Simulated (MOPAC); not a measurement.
# PM3 run of C8H19N (diisobutylamine)

Aim: a structure relaxation of C8H19N (diisobutylamine). 

The calculation is run with MOPAC 23.2.5.

25 further runs of the same task are left out: 2 that didn't finish, 23 set aside as unsound or not needed.

**The experiment to reproduce.**

CRC Handbook of Chemistry and Physics quotes, for the gas at 298.15 K: heat of formation -42.8 kcal/mol.

The results are compared with them further down.

### Step 1. The structure to begin with

C8H19N: 28 atoms, total charge 0, spin state singlet. SMILES: `CC(C)CNCC(C)C`. All atoms were displaced at random from a relaxed shape. The run starts from this shape.

Some bond lengths: C1–C2 1.530 Å, C2–C3 1.541 Å, C2–C4 1.521 Å, C4–N5 1.432 Å, N5–C6 1.455 Å, C6–C7 1.536 Å, C7–C8 1.520 Å, C7–C9 1.518 Å, C1–H10 1.087 Å, C1–H11 1.087 Å, C1–H12 1.088 Å, C2–H13 1.085 Å, C3–H14 1.097 Å, C3–H15 1.071 Å, C3–H16 1.082 Å, C4–H17 1.113 Å. Some angles: C1–C2–C3 109.7°, C1–C2–C4 111.0°, C3–C2–C4 110.0°, C2–C4–N5 113.2°, C4–N5–C6 113.3°, N5–C6–C7 110.7°, C6–C7–C8 111.1°, C6–C7–C9 110.7°, C8–C7–C9 110.9°, C1–C2–H13 107.7°.

### Step 2. A geometry optimisation at PM3

Contents of input.mop:

```
PRECISE GNORM=0.05 CYCLES=300 EF GRADIENTS DISP PM3 THREADS=1 AUX(PRECISION=6)
diisobutylamine

C -0.352094 1 0.201035 1 -3.169861 1
C -0.884231 1 -0.930185 1 -2.288470 1
C 0.195206 1 -2.018422 1 -2.131817 1
C -1.298373 1 -0.407117 1 -0.921466 1
N -0.201960 1 0.111932 1 -0.160908 1
C -0.571051 1 0.495944 1 1.193034 1
C 0.647394 1 1.037673 1 1.954582 1
C 0.259491 1 1.504624 1 3.348354 1
C 1.747204 1 -0.006627 1 2.019839 1
H 0.596731 1 0.585274 1 -2.804724 1
H -1.069767 1 1.016288 1 -3.205768 1
H -0.188668 1 -0.166114 1 -4.181232 1
H -1.751083 1 -1.354216 1 -2.784616 1
H 1.066192 1 -1.628102 1 -1.591923 1
H 0.528530 1 -2.328833 1 -3.101473 1
H -0.194278 1 -2.861722 1 -1.576874 1
H -1.714049 1 -1.264176 1 -0.345490 1
H -2.132180 1 0.304832 1 -1.041231 1
H 0.167258 1 0.927702 1 -0.643480 1
H -0.923462 1 -0.411264 1 1.699425 1
H -1.383990 1 1.240894 1 1.207760 1
H 1.022142 1 1.898187 1 1.394015 1
H -0.513361 1 2.283850 1 3.294889 1
H -0.133781 1 0.672802 1 3.907189 1
H 1.118573 1 1.924648 1 3.879833 1
H 1.989783 1 -0.370060 1 1.026037 1
H 2.649551 1 0.415362 1 2.455392 1
H 1.402361 1 -0.836045 1 2.631707 1
```

The run is started by

```console
$ mopac input.mop
```

input.out:

```text
MOPAC v23.2.5
PM3 CALCULATION RESULTS

 *  PM3        - The PM3 Hamiltonian to be used
 *  PRECISE    - TIGHTER CRITERIA TO BE USED
 *  EF         - USE EF ROUTINE FOR MINIMUM SEARCH
 *  THREADS=1  - MULTI-THREADING NOT USED
 *  CYCLES=    - DO A MAXIMUM OF 300 STEPS
 *  GNORM      - EXIT WHEN GRADIENT NORM DROPS BELOW 0.050
 *  AUX        - OUTPUT AUXILIARY INFORMATION
 *  GRADIENTS  - ALL GRADIENTS TO BE PRINTED
 *  DISP       - PRINT DISPERSION AND HYDROGEN BOND ENERGIES
PRECISE GNORM=0.05 CYCLES=300 EF GRADIENTS DISP PM3 THREADS=1 AUX(PRECISION=6)
 diisobutylamine

   ATOM   CHEMICAL          X               Y               Z
  NUMBER   SYMBOL      (ANGSTROMS)     (ANGSTROMS)     (ANGSTROMS)

     1       C         -0.35209400  *   0.20103500  *  -3.16986100  *
     2       C         -0.88423100  *  -0.93018500  *  -2.28847000  *
     3       C          0.19520600  *  -2.01842200  *  -2.13181700  *
     4       C         -1.29837300  *  -0.40711700  *  -0.92146600  *
     5       N         -0.20196000  *   0.11193200  *  -0.16090800  *
     6       C         -0.57105100  *   0.49594400  *   1.19303400  *
     7       C          0.64739400  *   1.03767300  *   1.95458200  *
     8       C          0.25949100  *   1.50462400  *   3.34835400  *
     9       C          1.74720400  *  -0.00662700  *   2.01983900  *
    10       H          0.59673100  *   0.58527400  *  -2.80472400  *
[... 14 lines of this table left out ...]
    25       H          1.11857300  *   1.92464800  *   3.87983300  *
    26       H          1.98978300  *  -0.37006000  *   1.02603700  *
    27       H          2.64955100  *   0.41536200  *   2.45539200  *
    28       H          1.40236100  *  -0.83604500  *   2.63170700  *

          CARTESIAN COORDINATES

    NO.       ATOM           X           Y           Z

     1         C         -0.3521      0.2010     -3.1699
     2         C         -0.8842     -0.9302     -2.2885
     3         C          0.1952     -2.0184     -2.1318
     4         C         -1.2984     -0.4071     -0.9215
     5         N         -0.2020      0.1119     -0.1609
     6         C         -0.5711      0.4959      1.1930
     7         C          0.6474      1.0377      1.9546
     8         C          0.2595      1.5046      3.3484
     9         C          1.7472     -0.0066      2.0198
    10         H          0.5967      0.5853     -2.8047
[... 14 lines of this table left out ...]
    25         H          1.1186      1.9246      3.8798
    26         H          1.9898     -0.3701      1.0260
    27         H          2.6496      0.4154      2.4554
    28         H          1.4024     -0.8360      2.6317

           Empirical Formula: C8 H19 N  =    28 atoms

      MOLECULAR POINT GROUP   :   C1

      RHF CALCULATION, NO. OF DOUBLY OCCUPIED LEVELS = 28

          Geometry optimization using EF

          DIAGONAL MATRIX USED AS START HESSIAN

 CYCLE:     1 TIME:   0.012 TIME LEFT:  2.00D  GRAD.:   108.310 HEAT: -34.12254
 CYCLE:     2 TIME:   0.008 TIME LEFT:  2.00D  GRAD.:    85.659 HEAT: -35.88977
 CYCLE:     3 TIME:   0.012 TIME LEFT:  2.00D  GRAD.:    37.472 HEAT: -37.70627
 CYCLE:     4 TIME:   0.012 TIME LEFT:  2.00D  GRAD.:    28.073 HEAT: -38.05242
 CYCLE:     5 TIME:   0.008 TIME LEFT:  2.00D  GRAD.:    26.965 HEAT: -38.27926
 CYCLE:     6 TIME:   0.004 TIME LEFT:  2.00D  GRAD.:    37.764 HEAT: -38.28313
 CYCLE:     7 TIME:   0.012 TIME LEFT:  2.00D  GRAD.:    20.829 HEAT: -38.61303
 CYCLE:     8 TIME:   0.012 TIME LEFT:  2.00D  GRAD.:    11.734 HEAT: -38.73247
 CYCLE:     9 TIME:   0.004 TIME LEFT:  2.00D  GRAD.:    12.763 HEAT: -38.78679
 CYCLE:    10 TIME:   0.008 TIME LEFT:  2.00D  GRAD.:    14.886 HEAT: -38.84036
[... 157 lines of further cycles ...]
 CYCLE:   168 TIME:   0.008 TIME LEFT:  2.00D  GRAD.:     0.080 HEAT: -39.65351
 CYCLE:   169 TIME:   0.008 TIME LEFT:  2.00D  GRAD.:     1.873 HEAT: -39.65055
 CYCLE:   170 TIME:   0.004 TIME LEFT:  2.00D  GRAD.:     0.740 HEAT: -39.65250
 CYCLE:   171 TIME:   0.008 TIME LEFT:  2.00D  GRAD.:     0.861 HEAT: -39.65249
 CYCLE:   172 TIME:   0.008 TIME LEFT:  2.00D  GRAD.:     0.156 HEAT: -39.65362
 CYCLE:   173 TIME:   0.008 TIME LEFT:  2.00D  GRAD.:     0.125 HEAT: -39.65359
 CYCLE:   174 TIME:   0.004 TIME LEFT:  2.00D  GRAD.:     0.078 HEAT: -39.65365
 CYCLE:   175 TIME:   0.020 TIME LEFT:  2.00D  GRAD.:     1.794 HEAT: -39.65230
 CYCLE:   176 TIME:   0.004 TIME LEFT:  2.00D  GRAD.:     0.065 HEAT: -39.65367
 CYCLE:   177 TIME:   0.008 TIME LEFT:  2.00D  GRAD.:     0.042 HEAT: -39.65368

     GRADIENT =  0.04234 IS LESS THAN CUTOFF =  0.05000

 -------------------------------------------------------------------------------
 PRECISE GNORM=0.05 CYCLES=300 EF GRADIENTS DISP PM3 THREADS=1 AUX(PRECISION=6)
 diisobutylamine

     GEOMETRY OPTIMISED USING EIGENVECTOR FOLLOWING (EF).
     SCF FIELD WAS ACHIEVED

                              PM3 CALCULATION

          FINAL HEAT OF FORMATION =        -39.65368 KCAL/MOL =    -165.91101 KJ/MOL

          TOTAL ENERGY            =     -32392.63520 KCAL/MOL = ELECTRONIC ENERGY + CORE-CORE REPULSION
          ENERGY OF ATOMS         =      32352.98152 KCAL/MOL
                              SUM =        -39.65368 KCAL/MOL
          DISPERSION ENERGY       =          0.00000 KCAL/MOL
                              SUM =        -39.65368 KCAL/MOL = FINAL HEAT OF FORMATION

          TOTAL ENERGY            =      -1404.67761 EV
          ELECTRONIC ENERGY       =      -8059.61655 EV
          CORE-CORE REPULSION     =       6654.93894 EV
          COSMO AREA              =        204.51 SQUARE ANGSTROMS
          COSMO VOLUME            =        207.07 CUBIC ANGSTROMS

          GRADIENT NORM           =          0.04234          =       0.00800 PER ATOM
          IONIZATION POTENTIAL    =          9.064960 EV
          HOMO LUMO ENERGIES (EV) =         -9.065  2.740
          NO. OF FILLED LEVELS    =         28
          MOLECULAR WEIGHT        =        129.2448         POINT GROUP:  C1

          MOLECULAR DIMENSIONS (Angstroms)

            Atom       Atom       Distance
            H    25    H    15     8.55461
            H    11    H    28     5.29204
            H    27    H    17     3.42390

          SCF CALCULATIONS        =        189

          WALL-CLOCK TIME         =      1.230 SECONDS
          COMPUTATION TIME        =      1.043 SECONDS

       FINAL  POINT  AND  DERIVATIVES

   PARAMETER     ATOM    TYPE            VALUE        GRADIENT
      1          1  C    CARTESIAN X    -0.546276     -0.009931  KCAL/ANGSTROM
      2          1  C    CARTESIAN Y     0.319157     -0.001968  KCAL/ANGSTROM
      3          1  C    CARTESIAN Z    -3.140376     -0.006369  KCAL/ANGSTROM
      4          2  C    CARTESIAN X    -0.902289     -0.001320  KCAL/ANGSTROM
      5          2  C    CARTESIAN Y    -0.925779      0.003539  KCAL/ANGSTROM
      6          2  C    CARTESIAN Z    -2.343796     -0.001685  KCAL/ANGSTROM
      7          3  C    CARTESIAN X     0.198207     -0.008911  KCAL/ANGSTROM
      8          3  C    CARTESIAN Y    -1.966901     -0.001879  KCAL/ANGSTROM
      9          3  C    CARTESIAN Z    -2.454343      0.004034  KCAL/ANGSTROM
     10          4  C    CARTESIAN X    -1.243681      0.001999  KCAL/ANGSTROM
     11          4  C    CARTESIAN Y    -0.598524     -0.002317  KCAL/ANGSTROM
     12          4  C    CARTESIAN Z    -0.885955      0.000968  KCAL/ANGSTROM
     13          5  N    CARTESIAN X    -0.083221     -0.005706  KCAL/ANGSTROM
     14          5  N    CARTESIAN Y    -0.098712     -0.004708  KCAL/ANGSTROM
     15          5  N    CARTESIAN Z    -0.107668      0.003566  KCAL/ANGSTROM
     16          6  C    CARTESIAN X    -0.474540      0.006663  KCAL/ANGSTROM
     17          6  C    CARTESIAN Y     0.430981      0.004108  KCAL/ANGSTROM
     18          6  C    CARTESIAN Z     1.222743     -0.005119  KCAL/ANGSTROM
     19          7  C    CARTESIAN X     0.727681      0.004367  KCAL/ANGSTROM
     20          7  C    CARTESIAN Y     1.015042     -0.000739  KCAL/ANGSTROM
     21          7  C    CARTESIAN Z     1.974791      0.003609  KCAL/ANGSTROM
     22          8  C    CARTESIAN X     0.238475      0.003511  KCAL/ANGSTROM
     23          8  C    CARTESIAN Y     1.784692      0.002197  KCAL/ANGSTROM
     24          8  C    CARTESIAN Z     3.192489     -0.000712  KCAL/ANGSTROM
     25          9  C    CARTESIAN X     1.697616     -0.008176  KCAL/ANGSTROM
     26          9  C    CARTESIAN Y    -0.074569     -0.010473  KCAL/ANGSTROM
     27          9  C    CARTESIAN Z     2.401083     -0.000637  KCAL/ANGSTROM
     28         10  H    CARTESIAN X     0.400253      0.009179  KCAL/ANGSTROM
     29         10  H    CARTESIAN Y     0.770011     -0.000158  KCAL/ANGSTROM
     30         10  H    CARTESIAN Z    -2.810173      0.003652  KCAL/ANGSTROM
     31         11  H    CARTESIAN X    -1.325355      0.001488  KCAL/ANGSTROM
     32         11  H    CARTESIAN Y     1.088099     -0.003152  KCAL/ANGSTROM
     33         11  H    CARTESIAN Z    -3.054855     -0.000375  KCAL/ANGSTROM
     34         12  H    CARTESIAN X    -0.432584     -0.000205  KCAL/ANGSTROM
     35         12  H    CARTESIAN Y     0.083021      0.003725  KCAL/ANGSTROM
     36         12  H    CARTESIAN Z    -4.206803      0.008926  KCAL/ANGSTROM
     37         13  H    CARTESIAN X    -1.832008      0.000140  KCAL/ANGSTROM
     38         13  H    CARTESIAN Y    -1.359782      0.001402  KCAL/ANGSTROM
     39         13  H    CARTESIAN Z    -2.790597     -0.003701  KCAL/ANGSTROM
     40         14  H    CARTESIAN X     1.157625      0.009586  KCAL/ANGSTROM
     41         14  H    CARTESIAN Y    -1.594277      0.005315  KCAL/ANGSTROM
     42         14  H    CARTESIAN Z    -2.070940     -0.000568  KCAL/ANGSTROM
     43         15  H    CARTESIAN X     0.356907     -0.001362  KCAL/ANGSTROM
     44         15  H    CARTESIAN Y    -2.262463     -0.006099  KCAL/ANGSTROM
     45         15  H    CARTESIAN Z    -3.499967     -0.002595  KCAL/ANGSTROM
     46         16  H    CARTESIAN X    -0.052105      0.000508  KCAL/ANGSTROM
     47         16  H    CARTESIAN Y    -2.873159      0.000500  KCAL/ANGSTROM
     48         16  H    CARTESIAN Z    -1.887672     -0.001576  KCAL/ANGSTROM
     49         17  H    CARTESIAN X    -1.596323      0.002811  KCAL/ANGSTROM
     50         17  H    CARTESIAN Y    -1.514814     -0.000705  KCAL/ANGSTROM
     51         17  H    CARTESIAN Z    -0.370807     -0.001294  KCAL/ANGSTROM
     52         18  H    CARTESIAN X    -2.094246      0.003508  KCAL/ANGSTROM
     53         18  H    CARTESIAN Y     0.119497     -0.004291  KCAL/ANGSTROM
     54         18  H    CARTESIAN Z    -0.863981      0.000298  KCAL/ANGSTROM
     55         19  H    CARTESIAN X     0.400821     -0.000773  KCAL/ANGSTROM
     56         19  H    CARTESIAN Y     0.604653      0.001327  KCAL/ANGSTROM
     57         19  H    CARTESIAN Z    -0.628722     -0.002411  KCAL/ANGSTROM
     58         20  H    CARTESIAN X    -0.914794      0.000268  KCAL/ANGSTROM
     59         20  H    CARTESIAN Y    -0.409334      0.003010  KCAL/ANGSTROM
     60         20  H    CARTESIAN Z     1.796949     -0.001069  KCAL/ANGSTROM
     61         21  H    CARTESIAN X    -1.273971      0.002821  KCAL/ANGSTROM
     62         21  H    CARTESIAN Y     1.201629      0.004257  KCAL/ANGSTROM
     63         21  H    CARTESIAN Z     1.140548     -0.002263  KCAL/ANGSTROM
     64         22  H    CARTESIAN X     1.269172     -0.005497  KCAL/ANGSTROM
     65         22  H    CARTESIAN Y     1.730486     -0.003657  KCAL/ANGSTROM
     66         22  H    CARTESIAN Z     1.306617     -0.000978  KCAL/ANGSTROM
     67         23  H    CARTESIAN X    -0.420119     -0.012117  KCAL/ANGSTROM
     68         23  H    CARTESIAN Y     2.616321      0.003986  KCAL/ANGSTROM
     69         23  H    CARTESIAN Z     2.909123      0.002354  KCAL/ANGSTROM
     70         24  H    CARTESIAN X    -0.324580      0.000134  KCAL/ANGSTROM
     71         24  H    CARTESIAN Y     1.138552     -0.001293  KCAL/ANGSTROM
     72         24  H    CARTESIAN Z     3.879452      0.003064  KCAL/ANGSTROM
     73         25  H    CARTESIAN X     1.079017      0.004454  KCAL/ANGSTROM
     74         25  H    CARTESIAN Y     2.209084     -0.003220  KCAL/ANGSTROM
     75         25  H    CARTESIAN Z     3.757107     -0.001111  KCAL/ANGSTROM
     76         26  H    CARTESIAN X     2.080738     -0.009199  KCAL/ANGSTROM
     77         26  H    CARTESIAN Y    -0.634332      0.007786  KCAL/ANGSTROM
     78         26  H    CARTESIAN Z     1.538206      0.008765  KCAL/ANGSTROM
     79         27  H    CARTESIAN X     2.561327      0.004464  KCAL/ANGSTROM
     80         27  H    CARTESIAN Y     0.349241     -0.002013  KCAL/ANGSTROM
     81         27  H    CARTESIAN Z     2.930429      0.001803  KCAL/ANGSTROM
     82         28  H    CARTESIAN X     1.221002      0.007297  KCAL/ANGSTROM
     83         28  H    CARTESIAN Y    -0.797843      0.005521  KCAL/ANGSTROM
     84         28  H    CARTESIAN Z     3.076712     -0.008575  KCAL/ANGSTROM

   ATOM   CHEMICAL          X               Y               Z
  NUMBER   SYMBOL      (ANGSTROMS)     (ANGSTROMS)     (ANGSTROMS)

     1       C         -0.54627558  *   0.31915666  *  -3.14037609  *
     2       C         -0.90228924  *  -0.92577867  *  -2.34379634  *
     3       C          0.19820723  *  -1.96690140  *  -2.45434277  *
     4       C         -1.24368136  *  -0.59852353  *  -0.88595541  *
     5       N         -0.08322095  *  -0.09871238  *  -0.10766796  *
     6       C         -0.47454021  *   0.43098073  *   1.22274330  *
     7       C          0.72768101  *   1.01504179  *   1.97479086  *
     8       C          0.23847513  *   1.78469198  *   3.19248890  *
     9       C          1.69761597  *  -0.07456944  *   2.40108301  *
    10       H          0.40025298  *   0.77001108  *  -2.81017286  *
[... 14 lines of this table left out ...]
    25       H          1.07901749  *   2.20908371  *   3.75710712  *
    26       H          2.08073816  *  -0.63433202  *   1.53820552  *
    27       H          2.56132698  *   0.34924128  *   2.93042903  *
    28       H          1.22100186  *  -0.79784303  *   3.07671173  *

                             CARTESIAN COORDINATES

   1    C       -0.546275580     0.319156659    -3.140376088
   2    C       -0.902289243    -0.925778673    -2.343796337
   3    C        0.198207234    -1.966901402    -2.454342771
   4    C       -1.243681364    -0.598523526    -0.885955413
   5    N       -0.083220955    -0.098712375    -0.107667957
   6    C       -0.474540207     0.430980733     1.222743299
   7    C        0.727681012     1.015041789     1.974790865
   8    C        0.238475130     1.784691977     3.192488903
   9    C        1.697615972    -0.074569437     2.401083005
  10    H        0.400252983     0.770011084    -2.810172859
[... 14 lines of this table left out ...]
  25    H        1.079017490     2.209083706     3.757107124
  26    H        2.080738159    -0.634332018     1.538205523
  27    H        2.561326985     0.349241280     2.930429034
  28    H        1.221001855    -0.797843026     3.076711726

           Empirical Formula: C8 H19 N  =    28 atoms

      MOLECULAR POINT GROUP   :   C1

                  EIGENVALUES
 -39.75442 -37.59250 -30.88516 -27.22097 -27.12768 -25.68478 -22.23679 -20.17792
 -18.99863 -16.73750 -16.33453 -15.80669 -15.40571 -14.96638 -14.72405 -14.17658
 -13.58291 -13.19153 -13.13992 -12.95780 -12.63711 -12.37804 -12.29784 -12.14809
 -12.05951 -11.66413 -11.53382  -9.06496   2.74046   3.43653   3.55693   3.68597
   3.76379   3.78676   3.80212   3.88120   3.94884   4.04489   4.22013   4.32421
   4.39098   4.44649   4.47099   4.51884   4.56338   4.57497   4.60102   4.92902
   4.96851   5.07310   5.08780   5.11632   5.13189   5.79110   5.80615

              NET ATOMIC CHARGES AND DIPOLE CONTRIBUTIONS

  ATOM NO.   TYPE          CHARGE      No. of ELECS.   s-Pop       p-Pop
    1          C          -0.116201        4.1162     1.14194     2.97426
    2          C          -0.073583        4.0736     1.17428     2.89931
    3          C          -0.108077        4.1081     1.14000     2.96808
    4          C          -0.087571        4.0876     1.18025     2.90732
    5          N          -0.069713        5.0697     1.48180     3.58791
    6          C          -0.090935        4.0909     1.18148     2.90945
    7          C          -0.072722        4.0727     1.17418     2.89854
    8          C          -0.113782        4.1138     1.14279     2.97100
    9          C          -0.110589        4.1106     1.14135     2.96924
   10          H           0.041962        0.9580     0.95804
[... 14 lines of this table left out ...]
   25          H           0.041147        0.9589     0.95885
   26          H           0.052633        0.9474     0.94737
   27          H           0.035739        0.9643     0.96426
   28          H           0.039987        0.9600     0.96001
 DIPOLE           X         Y         Z       TOTAL
 POINT-CHG.     0.103    -0.196    -0.029     0.223
 HYBRID        -0.795     1.058    -0.189     1.337
 SUM           -0.692     0.862    -0.218     1.127

          ATOMIC ORBITAL ELECTRON POPULATIONS

     Atom    s        px        py        pz
    1  C   1.14194   1.00677   0.97103   0.99646
    2  C   1.17428   0.99067   0.96179   0.94684
    3  C   1.14000   0.98421   0.97896   1.00491
    4  C   1.18025   0.95259   1.00678   0.94795
    5  N   1.48180   1.21120   1.39535   0.98137
    6  C   1.18148   0.96687   0.99275   0.94982
    7  C   1.17418   0.95919   0.97238   0.96697
    8  C   1.14279   1.00506   0.99230   0.97364
    9  C   1.14135   0.97989   0.97804   1.01131
   10  H   0.95804
   11  H   0.96244
   12  H   0.95799
   13  H   0.94178
   14  H   0.95005
   15  H   0.96452
   16  H   0.95748
   17  H   0.94384
   18  H   0.96870
   19  H   0.94938
   20  H   0.94146
   21  H   0.96842
   22  H   0.94035
   23  H   0.96267
   24  H   0.95922
   25  H   0.95885
   26  H   0.94737
   27  H   0.96426
   28  H   0.96001

 *                    *
 * JOB ENDED NORMALLY *
 *                    *

 TOTAL JOB TIME:             1.23 SECONDS

 == MOPAC DONE ==
```

Run time: 1.4 s. Hardware: 1 thread of Arm Neoverse V2, shared host.

Steps, from the record of the run:

```csv
step,energy from the first frame kept (eV),largest force (eV/Å)
0,0.0000,2.2241
8,-0.2023,0.1964
16,-0.2141,0.1016
24,-0.2185,0.0683
32,-0.2226,0.0672
40,-0.2279,0.0426
48,-0.2299,0.0351
56,-0.2343,0.0372
64,-0.2361,0.0143
72,-0.2369,0.0174
80,-0.2381,0.0099
88,-0.2384,0.0081
96,-0.2386,0.0041
104,-0.2387,0.0050
112,-0.2389,0.0100
120,-0.2390,0.0059
128,-0.2393,0.0135
136,-0.2396,0.0045
144,-0.2397,0.0066
152,-0.2398,0.0017
160,-0.2398,0.0017
168,-0.2397,0.0289
176,-0.2399,0.0006
```

After the run. Some bond lengths: C1–C2 1.520 Å, C2–C3 1.519 Å, C2–C4 1.533 Å, C4–N5 1.484 Å, N5–C6 1.484 Å, C6–C7 1.534 Å, C7–C8 1.521 Å, C7–C9 1.520 Å, C1–H10 1.099 Å, C1–H11 1.098 Å, C1–H12 1.098 Å, C2–H13 1.119 Å, C3–H14 1.098 Å, C3–H15 1.098 Å, C3–H16 1.098 Å, C4–H17 1.109 Å. Some angles: C1–C2–C3 110.7°, C1–C2–C4 112.1°, C3–C2–C4 112.1°, C2–C4–N5 113.4°, C4–N5–C6 112.6°, N5–C6–C7 111.6°, C6–C7–C8 109.5°, C6–C7–C9 111.4°, C8–C7–C9 110.1°, C1–C2–H13 107.6°.

### Step 3. Outcome

At PM3:

| quantity | value |
| --- | --- |
| total energy at the end | -51.62095 Eh |
| dipole moment | 1.13 D |
| HOMO energy | -9.06 eV |
| LUMO energy | 2.74 eV |
| HOMO–LUMO gap | 11.80 eV |
| heat of formation | -39.7 kcal/mol |

At the final geometry: Some bond lengths: C1–C2 1.520 Å, C2–C3 1.519 Å, C2–C4 1.533 Å, C4–N5 1.484 Å, N5–C6 1.484 Å, C6–C7 1.534 Å, C7–C8 1.521 Å, C7–C9 1.520 Å, C1–H10 1.099 Å, C1–H11 1.098 Å, C1–H12 1.098 Å, C2–H13 1.119 Å, C3–H14 1.098 Å, C3–H15 1.098 Å, C3–H16 1.098 Å, C4–H17 1.109 Å. Some angles: C1–C2–C3 110.7°, C1–C2–C4 112.1°, C3–C2–C4 112.1°, C2–C4–N5 113.4°, C4–N5–C6 112.6°, N5–C6–C7 111.6°, C6–C7–C8 109.5°, C6–C7–C9 111.4°, C8–C7–C9 110.1°, C1–C2–H13 107.6°. The optimisation took 176 steps and changed the energy by -0.240 eV. The measured heat of formation at 298 K is -42.8 kcal/mol (CRC Handbook of Chemistry and Physics); the method is off by +3.2 kcal/mol.
